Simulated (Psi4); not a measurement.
**AsH3 (arsine) at revPBE/cc-pVTZ**

What is the vertical ionisation energy of AsH3 (arsine) at revPBE/cc-pVTZ? 

Program for the calculation: Psi4 1.11.

**The experiment to reproduce.**

From NIST CCCBDB, for the gas: dipole moment 0.2 D.

The results are compared with them further down.

### 1 Starting point

The species is AsH3 (4 atoms), meant as a singlet with charge 0. As SMILES, `[AsH3]`. Geometry: relaxed at PBE0-D4/def2-TZVP.

Bond lengths: As1–H2 1.522 Å, As1–H3 1.522 Å, As1–H4 1.522 Å. Angles: H2–As1–H3 92.0°, H2–As1–H4 92.0°, H3–As1–H4 92.0°.

### 2 A single-point energy at revPBE/cc-pVTZ

Contents of ash3.json:

```json
{
 "schema_name": "qcschema_input",
 "schema_version": 1,
 "molecule": {
  "schema_name": "qcschema_molecule",
  "schema_version": 2,
  "symbols": ["As", "H", "H", "H"],
  "geometry": [-0.4078029, 0.92143046, -0.65384524, 0.66121517, 1.19109438, 2.00197586, -2.0182275, -1.33320178, 0.11546227, 1.76481523, -0.77951203, -1.46359288],
  "molecular_charge": 0,
  "molecular_multiplicity": 1,
  "fix_symmetry": "c1",
  "fix_com": true,
  "fix_orientation": true
 },
 "driver": "energy",
 "model": {
  "method": "revpbe",
  "basis": "cc-pVTZ"
 },
 "keywords": {
  "reference": "rks",
  "puream": true,
  "e_convergence": 1e-09,
  "d_convergence": 1e-08,
  "scf_type": "pk",
  "dft_radial_points": 99,
  "dft_spherical_points": 590
 }
}
```

Launch:

```
$ psi4 --qcschema ash3.json -n 1 --memory 1600MB
```

stdout (excerpt; [...] marks lines left out):

```text
[...]
  Running in c1 symmetry.
[...]
  Nuclear repulsion =   35.153177912119602
[...]
  Multiplicity = 1
[...]
  Nalpha       = 18
  Nbeta        = 18
[...]
    Number of basis functions: 85
[...]
   @RKS iter   1: -2236.38665595166140   -1.79978e+00   2.53405e-02 ADIIS/DIIS
[...]
   @RKS iter   9: -2237.52627518011741   -2.86491e-11   5.24342e-09 DIIS
[...]
    Orbital Energies [Eh]
    ---------------------
    Doubly Occupied:
       1A   -424.150900     2A    -53.207223     3A    -47.580581
       4A    -47.580581     5A    -47.579145     6A     -6.735867
       7A     -4.836132     8A     -4.836132     9A     -4.831302
      10A     -1.508947    11A     -1.508947    12A     -1.505423
      13A     -1.505423    14A     -1.503445    15A     -0.579189
      16A     -0.328722    17A     -0.328719    18A     -0.245694
[...]
  @RKS Final Energy: -2237.52627518011741
   => Energetics <=
    Nuclear Repulsion Energy =             35.1531779121196024
    One-Electron Energy =               -3185.8070058080788840
    Two-Electron Energy =                 997.0633408340426058
    DFT Exchange-Correlation Energy =     -83.9357881182010317
    Empirical Dispersion Energy =           0.0000000000000000
    VV10 Nonlocal Energy =                  0.0000000000000000
    Total Energy =                      -2237.5262751801174090
[...]
 Multipole Moments:
 ------------------------------------------------------------------------------------
     Multipole            Electronic (a.u.)      Nuclear  (a.u.)        Total (a.u.)
 ------------------------------------------------------------------------------------
 L = 1.  Multiply by 2.5417464519 to convert [e a0] to [Debye]
 Dipole X            :         13.0931968          -13.0496928            0.0435040
 Dipole Y            :        -29.5839290           29.4855857           -0.0983433
 Dipole Z            :         20.9928268          -20.9230477            0.0697791
 Magnitude           :                                                    0.1281917
[...]
```

The result, in JSON:

```text
{
 "driver": "energy",
 "model": {
  "method": "revpbe",
  "basis": "cc-pVTZ"
 },
 "success": true,
 "return_result": -2237.5262751801174,
 "properties": {
  "calcinfo_nbasis": 85,
  "calcinfo_nmo": 85,
  "calcinfo_nalpha": 18,
  "calcinfo_nbeta": 18,
  "calcinfo_natom": 4,
  "nuclear_repulsion_energy": 35.1531779121196,
  "return_energy": -2237.5262751801174,
  "scf_one_electron_energy": -3185.807005808079,
  "scf_two_electron_energy": 997.0633408340426,
  "scf_xc_energy": -83.93578811820103,
  "scf_dipole_moment": [0.043504040902334395, -0.09834325170868752, 0.06977911904353462],
  "scf_total_energy": -2237.5262751801174,
  "scf_iterations": 9
 }
}
```

Run time: 43 s. Hardware: 1 thread of AMD EPYC, shared host; peak memory 1.7 GiB.

### 3 The doublet cation: energy and gradient at U-revPBE/cc-pVTZ

Contents of ash3.inp:

```
memory 1600 MB

molecule {
  1 2
  As    -0.215800     0.487600    -0.346000
  H      0.349900     0.630300     1.059400
  H     -1.068000    -0.705500     0.061100
  H      0.933900    -0.412500    -0.774500
  symmetry c1
}

set {
  basis cc-pVTZ
  reference uks
  puream true
  e_convergence 1e-09
  d_convergence 1e-08
  scf_type pk
  dft_radial_points 99
  dft_spherical_points 590
  maxiter 100
}

energy_value, wavefunction = gradient("revpbe", return_wfn=True)
oeprop(wavefunction, "MULLIKEN_CHARGES", "LOWDIN_CHARGES", "QUADRUPOLE", title="REVPBE")
print_variables()
```

Launch:

```
$ psi4 -i ash3.inp -o ash3.out -n 1
```

ash3.out (excerpt; [...] marks lines left out):

```text
[...]
  Running in c1 symmetry.
[...]
  Nuclear repulsion =   35.153177936618192
[...]
  Multiplicity = 2
[...]
  Nalpha       = 18
  Nbeta        = 17
[...]
    Number of basis functions: 85
[...]
   @UKS iter   1: -2236.27564986197149   -1.68878e+00   2.35614e-02 DIIS/ADIIS
[...]
   @UKS iter   9: -2237.14663253071694   -2.09184e-11   7.86161e-09 DIIS
[...]
   @S^2 Observed:                7.521070278E-01
[...]
  @UKS Final Energy: -2237.14663253071694
   => Energetics <=
    Nuclear Repulsion Energy =             35.1531779366181922
    One-Electron Energy =               -3174.0532464614398123
    Two-Electron Energy =                 985.4130971827955818
    DFT Exchange-Correlation Energy =     -83.6596611886912740
    Empirical Dispersion Energy =           0.0000000000000000
    VV10 Nonlocal Energy =                  0.0000000000000000
    Total Energy =                      -2237.1466325307169427
[...]
  -Total Gradient:
     Atom            X                  Y                   Z
    ------   -----------------  -----------------  -----------------
       1       -0.016820398720     0.037984703198    -0.026949887365
       2        0.002152250035    -0.022503260450    -0.002732856763
       3        0.019755875126    -0.005916643054     0.009656900380
       4       -0.005088055642    -0.009564165768     0.020025483782
[...]
 Multipole Moments:
 ------------------------------------------------------------------------------------
     Multipole            Electronic (a.u.)      Nuclear  (a.u.)        Total (a.u.)
 ------------------------------------------------------------------------------------
 L = 1.  Multiply by 2.5417464519 to convert [e a0] to [Debye]
 Dipole X            :         -0.7858703            0.8719188            0.0860485
 Dipole Y            :          1.7757685           -1.9702011           -0.1944325
 Dipole Z            :         -1.2600251            1.3979791            0.1379540
 Magnitude           :                                                    0.2534555
 L = 2.  Multiply by 1.3450342976 to convert [e a0^2] to [Debye ang]
 Quadrupole XX       :        -19.5396282            8.4037419          -11.1358863
 Quadrupole XY       :         -0.4979412            0.3429881           -0.1549531
[...]
```

Wall time 2 min (1 thread of AMD EPYC, shared host); peak memory 1.7 GiB.

### 4 Summary of results

Level: revPBE/cc-pVTZ.

| quantity | value |
| --- | --- |
| singlet AsH3: total energy | -2237.52628 Eh |
| singlet AsH3: dipole moment | 0.33 D |
| singlet AsH3: HOMO energy | -6.69 eV |
| singlet AsH3: LUMO energy | -0.23 eV |
| singlet AsH3: HOMO–LUMO gap | 6.46 eV |
| doublet cation: total energy | -2237.14663 Eh |
| doublet cation: HOMO energy (highest over α and β) | -15.67 eV |
| doublet cation: LUMO energy (lowest over α and β) | -13.93 eV |
| doublet cation: ⟨S²⟩ | 0.752 |
| doublet cation: largest force on an atom | 2.546 eV/Å |
| vertical ionisation energy (to the doublet cation) | 10.331 eV |

In words: Removing an electron at fixed nuclei costs 10.33 eV (238 kcal/mol). −ε(HOMO) before ionisation, 6.69 eV, is 3.64 eV below this ionisation energy. At revPBE/cc-pVTZ: Experiment gives 0.20 D for the dipole moment (NIST CCCBDB), so the computed value is 0.13 D (63 %) too high.
